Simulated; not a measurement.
# Sn2GeO3: a closer look at a trial structure, part 2 of 2

The task, for Sn2GeO3: see whether it has a gap, which orbitals make up the states near it and how charge is shared and get the carriers' masses.

DFT PBE, scalar-relativistic, plane waves, PAW. Earlier steps stand in the parts before.

### 4 Eigenvalues a small step from each edge

input.yaml reads:

```yaml
crystal:
  lattice:
    - [3.4978619192, 0.0, 0.0]
    - [0.0, 14.8982453674, 0.0]
    - [0.0, 0.0, 4.1885671459]
  atoms:
    - { symbol: Sn, position: [0.0, 0.9030506481, 0.007022329] }
    - { symbol: Sn, position: [0.0, 0.2528306799, 0.0079921752] }
    - { symbol: Sn, position: [0.5, 0.0969493519, 0.507022329] }
    - { symbol: Sn, position: [0.5, 0.7471693201, 0.5079921752] }
    - { symbol: Ge, position: [0.0, 0.5676525788, 0.9273750158] }
    - { symbol: Ge, position: [0.5, 0.4323474212, 0.4273750158] }
    - { symbol: O, position: [0.0, 0.8365530741, 0.5070430681] }
    - { symbol: O, position: [0.0, 0.1862186079, 0.5066668225] }
    - { symbol: O, position: [0.0, 0.4992209789, 0.5438542905] }
    - { symbol: O, position: [0.5, 0.8137813921, 0.0066668225] }
    - { symbol: O, position: [0.5, 0.1634469259, 0.0070430681] }
    - { symbol: O, position: [0.5, 0.5007790211, 0.0438542905] }
basis:
  ecutwfc: 420
kpoints:
  mp_grid: { grid: [8, 2, 8] }
hamiltonian:
  xc: pbe
scf:
  occupations: { method: gaussian, width: 0.02 }
output:
  forces: false
  stress: false
  eigenvalues: true
  eigenstates:
    kpoints:
      - [0.21875, 0.0, 0.0]
      - [0.22988404, 0.0, 0.0]
      - [0.20761596, 0.0, 0.0]
      - [0.21875, 0.047422588, 0.0]
      - [0.21875, -0.047422588, 0.0]
      - [0.21875, 0.0, 0.013332623]
      - [0.21875, 0.0, -0.013332623]
      - [0.226622955, 0.033532833, 0.0]
      - [0.210877045, -0.033532833, 0.0]
      - [0.226622955, 0.0, 0.009427588]
      - [0.210877045, 0.0, -0.009427588]
      - [0.21875, 0.033532833, 0.009427588]
      - [0.21875, -0.033532833, -0.009427588]
      - [0.225178241, 0.027379444, 0.007697594]
      - [0.212321759, -0.027379444, -0.007697594]
      - [0.5, 0.0, 0.5]
      - [0.51113404, 0.0, 0.5]
      - [0.48886596, 0.0, 0.5]
      - [0.5, 0.047422588, 0.5]
      - [0.5, -0.047422588, 0.5]
      - [0.5, 0.0, 0.513332623]
      - [0.5, 0.0, 0.486667377]
      - [0.507872955, 0.033532833, 0.5]
      - [0.492127045, -0.033532833, 0.5]
      - [0.507872955, 0.0, 0.509427588]
      - [0.492127045, 0.0, 0.490572412]
      - [0.5, 0.033532833, 0.509427588]
      - [0.5, -0.033532833, 0.490572412]
      - [0.506428241, 0.027379444, 0.507697594]
      - [0.493571759, -0.027379444, 0.492302406]
    e_range: [-2.436138, 2.436138]
checkpoint:
  read: start.run
  write: ck
  compress: false
  write_wavefunctions: false
  write_every: 100000
```

Run with:

```console
$ dft run input.yaml --threads 1 --pin off --max-ram 2560MiB --backend cpu --events-out ev --progress --plain --runs-dir out
```

What it wrote:

```text
[... 33 lines left out ...]
SCF 1 converged in 3 iterations: F = -36090.891618 eV  dr2 = 9.14e-9
NSCF: frozen V_eff on 30 k-points
SCF converged after 3 iterations
Free energy (F): -36090.891618 eV
Harris-Foulkes:  -36090.891618 eV  (|F-HF|=1.63e-8)
Internal energy: -36090.891618 eV  (E = F + TS)
E sigma→0 (E₀):  -36090.891618 eV
Fermi energy:    8.428002 eV
--- Per-component energies (eV) ---
  E_band       = -814.388811
  E_kinetic    = 2011.595666
  E_local      = -11960.822763  (includes V_loc(G=0)·N_el)
  E_nonlocal   = 990.941812
  E_hartree    = 5731.410072
  E_xc         = -2121.882132
  E_vxc        = -1074.459103  (∫ρ·V_xc dr)
  E_paw        = -21524.568274  (= ΣΔE_a)
  E_vpaw       = -2244.480140  (= ΣTr[D̂ρ^β])
  E_aug_tail   = 0.014936  (compensation charges beyond the density's cutoff)
  E_ewald      = -9217.580934
  E_smearing   = -0.000000  (= −TS)
  E_closure    = 0.000000  (closes the sum)
  Σ components = -36090.891618   (vs F -36090.891618, Δ=0.00e0)
--- Band table (eV; the first three rows and the last of 50) ---
  k-point 0: bands = ["-16.7505", "-16.6605", "-16.6579", "-16.6476", "-16.6426", "-16.6007", "-16.5533", "-16.5507", "-16.5405", "-16.5282", "-13.5823", "-13.5789", "-13.2480", "-13.2452", "-13.1753", "-13.1677", "-13.1664", "-13.1639", "-13.1625", "-13.1615", "-13.1389", "-13.1353", "-13.1310", "-13.1278", "-13.1070", "-13.1004", "-13.0875", "-13.0830", "-13.0800", "-13.0690", "-12.0403", "-11.5357", "-11.5276", "-9.9022", "-9.2036", "-9.2030", "-1.4489", "-0.2452", "0.3573", "1.8825", "1.9084", "1.9620", "2.1826", "2.3236", "3.1348", "3.1560", "3.4006", "3.6475", "3.8622", "4.5673", "4.7968", "4.9650", "5.2857", "5.2878", "5.3822", "5.4060", "5.8218", "6.9118", "7.0301", "7.6618", "9.4295", "10.0548", "10.3209", "10.9547", "11.0687", "11.8072", "12.1296", "12.2090", "12.6479", "12.8318", "13.0233", "13.3338"]
  k-point 1: bands = ["-16.7465", "-16.6624", "-16.6577", "-16.6482", "-16.6418", "-16.6040", "-16.5527", "-16.5498", "-16.5409", "-16.5295", "-13.5704", "-13.5674", "-13.2542", "-13.2515", "-13.1745", "-13.1693", "-13.1673", "-13.1666", "-13.1644", "-13.1631", "-13.1344", "-13.1301", "-13.1275", "-13.1268", "-13.1059", "-13.1048", "-13.1009", "-13.0964", "-13.0825", "-13.0766", "-11.9703", "-11.4435", "-11.4355", "-9.9993", "-9.2951", "-9.2949", "-1.3468", "-0.2194", "0.3173", "1.8002", "2.0454", "2.0617", "2.2562", "2.4212", "2.8941", "3.2083", "3.2158", "3.2284", "4.0774", "4.4514", "4.6576", "4.9273", "5.1939", "5.1964", "5.5070", "5.6047", "5.6918", "6.9794", "7.0535", "7.5722", "9.5027", "10.0295", "10.3606", "10.5567", "10.9421", "11.6695", "12.6299", "12.7675", "12.8218", "12.9961", "13.0022", "13.4276"]
  k-point 2: bands = ["-16.7353", "-16.6687", "-16.6571", "-16.6498", "-16.6394", "-16.6123", "-16.5511", "-16.5474", "-16.5421", "-16.5325", "-13.5364", "-13.5344", "-13.2851", "-13.2821", "-13.1729", "-13.1723", "-13.1721", "-13.1683", "-13.1682", "-13.1674", "-13.1402", "-13.1336", "-13.1233", "-13.1221", "-13.1203", "-13.1162", "-13.1042", "-13.1026", "-13.0809", "-13.0779", "-11.7675", "-11.1887", "-11.1812", "-10.2667", "-9.5547", "-9.5537", "-1.0471", "-0.1051", "0.3018", "1.4475", "1.9845", "2.0847", "2.4714", "2.5491", "2.5830", "2.8314", "3.4201", "3.4376", "4.0809", "4.1369", "4.5836", "4.7949", "4.9372", "4.9408", "5.3314", "5.6588", "5.8112", "6.9322", "6.9859", "7.1954", "9.5866", "9.9349", "10.2250", "11.0366", "11.4798", "11.5547", "12.4141", "12.9597", "13.1059", "13.6382", "13.7049", "13.8224"]
  k-point 49: bands = ["-16.7243", "-16.7243", "-16.6387", "-16.6387", "-16.6179", "-16.6179", "-16.5548", "-16.5548", "-16.5305", "-16.5305", "-13.5224", "-13.5224", "-13.5164", "-13.5164", "-13.1969", "-13.1969", "-13.1910", "-13.1910", "-13.1463", "-13.1463", "-13.1400", "-13.1400", "-13.0902", "-13.0902", "-13.0794", "-13.0794", "-13.0644", "-13.0644", "-13.0575", "-13.0575", "-10.7216", "-10.7216", "-9.9245", "-9.9245", "-9.9144", "-9.9144", "-1.4307", "-1.4307", "-0.2795", "-0.2795", "-0.2455", "-0.2455", "2.9620", "2.9620", "3.2280", "3.2280", "3.2909", "3.2909", "5.2099", "5.2099", "5.6037", "5.6037", "5.7066", "5.7066", "5.8866", "5.8866", "6.4215", "6.4215", "6.5324", "6.5324", "9.0500", "9.0500", "9.4438", "9.4438", "10.8123", "10.8123", "12.0319", "12.0319", "13.0943", "13.0943", "13.2178", "13.2178"]
```

Wall time 96 s (1 thread of Intel Xeon at 2.70GHz, shared host); peak memory 0.77 GiB.

The search puts the valence top at k = (0.219, 0.000, 0.000) and the conduction bottom at (0.500, 0.000, 0.500), 0.94 eV apart.

Curvature masses (electron masses; step 0.02 1/Å; n/a where the band is flat or the point is no extremum):

```
 carrier  band     x     y     z  [110]  [101]  [011]  [111]
    hole    60  0.57  0.90  0.92   0.70   0.71   0.91   0.76
electron    61  0.31  0.70  0.34   0.43   0.54   0.56   0.60
electron    62  0.31  0.70  0.34   0.43   0.23   0.38   0.29
```

Spin-orbit coupling is left out. 

### 5 Results

What follows sums up all 2 parts.

```
                                     quantity                                         value
                                          gap                 0.94 eV, indirect on the path
                            gap over the zone                             0.94 eV, indirect
valence top, conduction bottom (fractional k)  (0.219, 0.000, 0.000), (0.500, 0.000, 0.500)
                                  hole masses  0.57 to 0.92 m0 along the directions sampled
                              electron masses  0.23 to 0.70 m0 along the directions sampled
```

It has a gap of 0.94 eV, with the valence top between Γ and X and the conduction bottom at U on the path. Of the projected weight, the top eV of the valence band is O 2p (43 %) and Sn 5s (24 %), and the lowest eV of the conduction band Sn 5p (53 %) and Ge 4p (21 %). The curvatures give 0.23 to 0.70 m0 for electrons and 0.57 to 0.92 m0 for holes. These cover the sampled directions only.
